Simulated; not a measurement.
# CH7AlOSi: a spread of methods and bases, part 2 of 2

Gaussian basis; the settings change from run to run. Earlier steps stand in the parts before.

### 5 HSE06/pcseg-2

Options: charge -1, multiplicity 2, D4 dispersion.

Contents of in.yaml:

```yaml
crystal:
  periodic: [false, false, false]
  atoms:
    - {symbol: O, position_ang: [-0.904645, 0.967002, 1.214295]}
    - {symbol: C, position_ang: [-0.049159, 0.628802, 0.110458]}
    - {symbol: Al, position_ang: [1.632302, -0.253671, 0.615862]}
    - {symbol: Si, position_ang: [-1.048244, -0.458187, -1.060036]}
    - {symbol: H, position_ang: [-0.391809, 0.977839, 2.026478]}
    - {symbol: H, position_ang: [0.205640, 1.536644, -0.465959]}
    - {symbol: H, position_ang: [2.675890, -0.772485, -0.457347]}
    - {symbol: H, position_ang: [1.868041, -0.389063, 2.184630]}
    - {symbol: H, position_ang: [-2.381090, 0.133424, -1.347077]}
    - {symbol: H, position_ang: [-0.289984, -0.615922, -2.332726]}
    - {symbol: H, position_ang: [-1.251640, -1.811285, -0.467776]}
basis:
  gaussian: {orbitals: pcseg-2}
total_charge: -1
magnetization: {spin_polarized: true, initial_magnetization: 1}
hamiltonian: {xc: {name: HSE06}, dispersion: d4}
output: {forces: true}
```

On the command line:

```
> dft run in.yaml --threads 2 --pin off --events-out ev --progress --plain --max-ram 4352MiB
```

What it wrote:

```text
Functional definition: HSE06
  name "HSE06"
  cite "Heyd, Scuseria & Ernzerhof, J. Chem. Phys. 118, 8207 (2003) doi:10.1063/1.1564060"
  cite "Krukau, Vydrov, Izmaylov & Scuseria, J. Chem. Phys. 125, 224106 (2006) doi:10.1063/1.2404663"
  cite "Heyd & Scuseria, J. Chem. Phys. 120, 7274 (2004) doi:10.1063/1.1668634"
  cite "Ernzerhof & Perdew, J. Chem. Phys. 109, 3313 (1998) doi:10.1063/1.476928"
  cite "Perdew, Burke & Ernzerhof, Phys. Rev. Lett. 77, 3865 (1996) doi:10.1103/PhysRevLett.77.3865"
  parent pbe
  parameter a = 0.25
  parameter omega = 0.11/bohr
  # The whole range is PBE's own exchange, as in plane waves. The composition of these papers is wPBEh.
  exchange = pbe_x - a*pbe_x_sr(omega) + a*exact_x_sr(omega)
  correlation = pbe_c
1247 factors; their error is unknown
95 factors; integrals over basis functions are off by at most 7.7e-7 eV
mean field evaluation 1: about -17661.0256 eV, gradient 2.0e1 eV
mean field evaluation 2: about -17660.7918 eV, gradient 2.1e1 eV
mean field evaluation 4: about -17663.1013 eV, gradient 5.2e-1 eV
mean field evaluation 8: about -17663.1026 eV, gradient 3.6e-2 eV
mean field evaluation 16: about -17663.1737 eV, gradient 7.4e-5 eV
mean field -17663.17366537 eV, -649.1096596734 hartree, gradient 7.4e-5 eV, S^2 0.754606; 0 other end points of the search recorded, 0 dependent functions left out
the calculation of the forces begins
reference -17663.17372700 eV, -649.1096619380 hartree; 25, 24 occupied and 201, 202 virtual orbitals, 1247 factors
Total energy: -17663.38911287 eV, -649.1175772227 hartree
Atom 0 at    -0.904645     0.967002     1.214295 Å, force    -0.274811     0.183644     0.249380 eV/Å
Atom 1 at    -0.049159     0.628802     0.110458 Å, force    -0.597853     0.119942    -0.697827 eV/Å
Atom 2 at     1.632302    -0.253671     0.615862 Å, force     0.671409    -0.257836     0.263794 eV/Å
Atom 3 at    -1.048244    -0.458187    -1.060036 Å, force     0.612982     0.120828     0.680820 eV/Å
Atom 4 at    -0.391809     0.977839     2.026478 Å, force     0.185526    -0.097975    -0.181792 eV/Å
Atom 5 at     0.205640     1.536644    -0.465959 Å, force    -0.106399    -0.002892     0.110735 eV/Å
Atom 6 at     2.675890    -0.772485    -0.457347 Å, force     0.135759    -0.029789    -0.229241 eV/Å
Atom 7 at     1.868041    -0.389063     2.184630 Å, force    -0.073913    -0.031489     0.280124 eV/Å
Atom 8 at    -2.381090     0.133424    -1.347077 Å, force    -0.320928     0.041128    -0.247602 eV/Å
Atom 9 at    -0.289984    -0.615922    -2.332726 Å, force    -0.087707    -0.018411    -0.140030 eV/Å
Atom 10 at    -1.251640    -1.811285    -0.467776 Å, force    -0.144064    -0.027150    -0.088362 eV/Å
Dipole moment:    -1.021854     0.313183    -0.354054 e Å
```

It took 6 s on 2 threads of Intel Xeon 6975P-C, shared host; peak memory 0.74 GiB.

Largest force 0.927 eV/Å, ⟨S²⟩ 0.755.

### 6 wB97/def2-SVP

Set apart from the defaults: atoms shaken by 0.03 Å, a point charge of 0.50 e beside it, high accuracy.

Contents of in.yaml:

```yaml
crystal:
  periodic: [false, false, false]
  atoms:
    - {symbol: O, position_ang: [-0.905278, 0.975967, 1.206077]}
    - {symbol: C, position_ang: [-0.014025, 0.645569, 0.084845]}
    - {symbol: Al, position_ang: [1.564754, -0.260946, 0.605261]}
    - {symbol: Si, position_ang: [-1.077132, -0.448142, -1.006676]}
    - {symbol: H, position_ang: [-0.430496, 1.000186, 2.050797]}
    - {symbol: H, position_ang: [0.217208, 1.502594, -0.491163]}
    - {symbol: H, position_ang: [2.634432, -0.742983, -0.455917]}
    - {symbol: H, position_ang: [1.875360, -0.400907, 2.199156]}
    - {symbol: H, position_ang: [-2.363127, 0.131813, -1.370018]}
    - {symbol: H, position_ang: [-0.299718, -0.659813, -2.316927]}
    - {symbol: H, position_ang: [-1.201605, -1.760388, -0.454236]}
basis:
  gaussian: {orbitals: def2-SVP, point_charges: [{charge: 0.50, position_ang: [6.541, -0.573, -0.071]}]}
hamiltonian: {xc: {name: wB97}}
accuracy: high
output: {forces: true}
```

Launched as before.

What it wrote, shortened:

```text
Functional definition: wB97
  name "wB97"
  cite "Chai & Head-Gordon, J. Chem. Phys. 128, 084106 (2008) doi:10.1063/1.2834918"
  cite "Becke, J. Chem. Phys. 107, 8554 (1997) doi:10.1063/1.475007"
[...]
  # The coefficients of nought are those of the uniform gas.
[...]
      + integral(e_c_pw_opposite_spin*poly(b97_u_opposite, 1, cos1, cos2, cos3, cos4))
2258 factors; integrals over basis functions are off by at most 4.0e-9 eV
614 factors; integrals over basis functions are off by at most 2.0e-9 eV
[...]
mean field -17663.05978410 eV, -649.1054746138 hartree, gradient 7.1e-8 eV, S^2 0.000000; 0 other end points of the search recorded, 0 dependent functions left out
[...]
reference -17663.05978295 eV, -649.1054745716 hartree; 24, 24 occupied and 75, 75 virtual orbitals, 2258 factors
Total energy: -17663.05978295 eV, -649.1054745716 hartree
[...]
Atom 1 at    -0.014025     0.645569     0.084845 Å, force    -1.715514    -1.001739     1.720967 eV/Å
Atom 2 at     1.564754    -0.260946     0.605261 Å, force     0.972742    -0.373360     0.803466 eV/Å
Atom 3 at    -1.077132    -0.448142    -1.006676 Å, force     1.120592     0.623863    -1.554397 eV/Å
Atom 4 at    -0.430496     1.000186     2.050797 Å, force     0.021033     0.014713    -0.358832 eV/Å
Atom 5 at     0.217208     1.502594    -0.491163 Å, force     0.391299     1.707922    -0.982647 eV/Å
Atom 6 at     2.634432    -0.742983    -0.455917 Å, force     0.138171    -0.069636    -0.045876 eV/Å
Atom 7 at     1.875360    -0.400907     2.199156 Å, force    -0.096305    -0.013249    -0.494209 eV/Å
Atom 8 at    -2.363127     0.131813    -1.370018 Å, force    -0.595852     0.263912     0.067760 eV/Å
Atom 9 at    -0.299718    -0.659813    -2.316927 Å, force    -0.266750     0.115011     0.475930 eV/Å
Atom 10 at    -1.201605    -1.760388    -0.454236 Å, force    -0.290955    -1.204378     0.711407 eV/Å
Dipole moment:     0.062826     0.074901     0.108578 e Å
```

Wall time 11 s (2 threads of Intel Xeon 6975P-C, shared host); peak memory 0.6 GiB.

Largest force 2.628 eV/Å, dipole 0.70 D.

### 7 B2PLYP/def2-mTZVP

Set apart from the defaults: the search for lower states set to light.

Contents of in.yaml:

```yaml
crystal:
  periodic: [false, false, false]
  atoms:
    - {symbol: O, position_ang: [-0.904645, 0.967002, 1.214295]}
    - {symbol: C, position_ang: [-0.049159, 0.628802, 0.110458]}
    - {symbol: Al, position_ang: [1.632302, -0.253671, 0.615862]}
    - {symbol: Si, position_ang: [-1.048244, -0.458187, -1.060036]}
    - {symbol: H, position_ang: [-0.391809, 0.977839, 2.026478]}
    - {symbol: H, position_ang: [0.205640, 1.536644, -0.465959]}
    - {symbol: H, position_ang: [2.675890, -0.772485, -0.457347]}
    - {symbol: H, position_ang: [1.868041, -0.389063, 2.184630]}
    - {symbol: H, position_ang: [-2.381090, 0.133424, -1.347077]}
    - {symbol: H, position_ang: [-0.289984, -0.615922, -2.332726]}
    - {symbol: H, position_ang: [-1.251640, -1.811285, -0.467776]}
basis:
  gaussian: {orbitals: def2-mTZVP}
hamiltonian: {xc: {name: B2PLYP}}
scf: {lower_state_search: light}
```

Same command.

What it wrote, shortened:

```text
Functional definition: B2PLYP
  name "B2PLYP"
  cite "Grimme, J. Chem. Phys. 124, 034108 (2006) doi:10.1063/1.2148954"
  cite "Becke, Phys. Rev. A 38, 3098 (1988) doi:10.1103/PhysRevA.38.3098"
  cite "Lee, Yang & Parr, Phys. Rev. B 37, 785 (1988) doi:10.1103/PhysRevB.37.785"
[...]
1019 factors; integrals over basis functions are off by at most 9.8e-4 eV
[...]
mean field -17657.90585118 eV, -648.9160710723 hartree, gradient 8.4e-6 eV, S^2 0.000000; 0 other end points of the search recorded, 0 dependent functions left out
12 core orbitals not correlated: weight in the atoms' cores, before any rotation towards them, 1.000 or more for the frozen orbitals, at most 0.000 for the correlated occupied ones
reference -17657.90604278 eV, -648.9160781137 hartree; 12, 12 occupied and 84, 84 virtual orbitals, 1019 factors
second order -15.95571203 eV of doubles, -0.00000000 eV of singles
Total energy: -17662.21408503 eV, -649.0743957462 hartree
```

Wall time 1.6 s (2 threads of Intel Xeon 6975P-C, shared host).

### 8 wB97M-V/aug-cc-pVDZ

Set apart from the defaults: charge +1, multiplicity 2, high accuracy.

in.yaml, as its differences from that of step 7:

```diff
@@ -15,4 +15,6 @@
 basis:
-  gaussian: {orbitals: def2-mTZVP}
-hamiltonian: {xc: {name: B2PLYP}}
-scf: {lower_state_search: light}
+  gaussian: {orbitals: aug-cc-pVDZ}
+total_charge: 1
+magnetization: {spin_polarized: true, initial_magnetization: 1}
+hamiltonian: {xc: {name: wB97M-V}}
+accuracy: high
```

Same command.

What it wrote, shortened:

```text
Functional definition: wB97M-V
  name "wB97M-V"
  cite "Mardirossian & Head-Gordon, J. Chem. Phys. 144, 214110 (2016) doi:10.1063/1.4952647"
  cite "Becke, J. Chem. Phys. 107, 8554 (1997) doi:10.1063/1.475007"
  cite "Vydrov & Van Voorhis, J. Chem. Phys. 133, 244103 (2010) doi:10.1063/1.3521275"
  # Of w^i u^j: cxij and so on, Table III.
[...]
  gx(w, u) = 1 - cx + cx01*u + cx10*w
  gss(w, u) = css00 + css04*u^4 + css10*w + css20*w^2 + css43*w^4*u^3
  gos(w, u) = cos00 + cos10*w + (cos20 + cos21*u)*w^2 + (cos60 + cos61*u)*w^6
[...]
      + integral(e_c_pw_mod_opposite_spin*gos(b97_w_opposite, b97_u_opposite)) + vv10(b, c)
3296 factors; integrals over basis functions are off by at most 3.5e-9 eV
747 factors; integrals over basis functions are off by at most 2.2e-9 eV
[...]
mean field -17659.46805317 eV, -648.9734809365 hartree, gradient 5.8e-8 eV, S^2 0.753771; 4 other end points of the search recorded, 0 dependent functions left out
reference -17659.46807508 eV, -648.9734817418 hartree; 24, 23 occupied and 139, 140 virtual orbitals, 3296 factors
Total energy: -17659.46807508 eV, -648.9734817418 hartree
```

It took 78 s on 2 threads of Intel Xeon 6975P-C, shared host; peak memory 2.1 GiB.

⟨S²⟩ 0.754.

### 9 wB97X/STO-3G

Options: atoms shaken by 0.15 Å.

Contents of in.yaml:

```yaml
crystal:
  periodic: [false, false, false]
  atoms:
    - {symbol: O, position_ang: [-1.086509, 1.126092, 1.138177]}
    - {symbol: C, position_ang: [0.162580, 0.446262, -0.019079]}
    - {symbol: Al, position_ang: [1.624448, -0.347399, 0.623493]}
    - {symbol: Si, position_ang: [-1.145980, -0.309767, -1.104507]}
    - {symbol: H, position_ang: [-0.394514, 1.113024, 1.875818]}
    - {symbol: H, position_ang: [0.018665, 1.425967, -0.454661]}
    - {symbol: H, position_ang: [2.780772, -0.647294, -0.471795]}
    - {symbol: H, position_ang: [2.003970, -0.715871, 2.043905]}
    - {symbol: H, position_ang: [-2.252294, 0.242280, -1.540337]}
    - {symbol: H, position_ang: [-0.516700, -0.565228, -2.343796]}
    - {symbol: H, position_ang: [-1.031933, -1.401647, -0.525740]}
basis:
  gaussian: {orbitals: STO-3G}
hamiltonian: {xc: {name: wB97X}}
```

The command is unchanged.

What it wrote, shortened:

```text
Functional definition: wB97X
  name "wB97X"
  cite "Chai & Head-Gordon, J. Chem. Phys. 128, 084106 (2008) doi:10.1063/1.2834918"
  cite "Becke, J. Chem. Phys. 107, 8554 (1997) doi:10.1063/1.475007"
[...]
  # The coefficients of nought are those of the uniform gas.
[...]
      + exact_x_lr(omega)
[...]
      + integral(e_c_pw_opposite_spin*poly(b97_u_opposite, 1, cos1, cos2, cos3, cos4))
432 factors; integrals over basis functions are off by at most 6.3e-5 eV
194 factors; integrals over basis functions are off by at most 3.0e-6 eV
[...]
mean field -17454.42746817 eV, -641.4383784193 hartree, gradient 3.5e-5 eV, S^2 0.000000; 0 other end points of the search recorded, 0 dependent functions left out
reference -17454.42744609 eV, -641.4383776081 hartree; 24, 24 occupied and 11, 11 virtual orbitals, 432 factors
Total energy: -17454.42744609 eV, -641.4383776081 hartree
```

Wall time 1.1 s (2 threads of Intel Xeon 6975P-C, shared host).

### 10 All runs side by side

| level | charge | multiplicity | geometry | functions | energy (eV) | time |
| --- | --- | --- | --- | --- | --- | --- |
| PBEsol/6-31G* | 0 | 3 | relaxed | 82 | -17614.606 | 3.6 s |
| wB97/def2-TZVP | 1 | 2 | shaken | 178 | -17657.946 | 20 s |
| BCCD(T)/def2-mTZVPP | 1 | 2 | shaken | 127 | -17630.498 | 2 min |
| HSE06/pcseg-2 | -1 | 2 | relaxed | 226 | -17663.389 | 6 s |
| wB97/def2-SVP | 0 | 1 | shaken, point charge | 99 | -17663.060 | 11 s |
| B2PLYP/def2-mTZVP | 0 | 1 | relaxed | 108 | -17662.214 | 1.6 s |
| wB97M-V/aug-cc-pVDZ | 1 | 2 | relaxed | 163 | -17659.468 | 78 s |
| wB97X/STO-3G | 0 | 1 | shaken | 35 | -17454.427 | 1.1 s |

### 11 What came out

What follows sums up all 2 parts.

| quantity | value |
| --- | --- |
| runs | 8 |
| quickest | wB97X/STO-3G, 1.1 s |
| slowest | BCCD(T)/def2-mTZVPP, 2 min |

In words: The runs differ in state or geometry as well as level, so their energies can't be set against each other. BCCD(T)/def2-mTZVPP took 104 times as long as wB97X/STO-3G. The jobs differ in tasks and options as well as level.
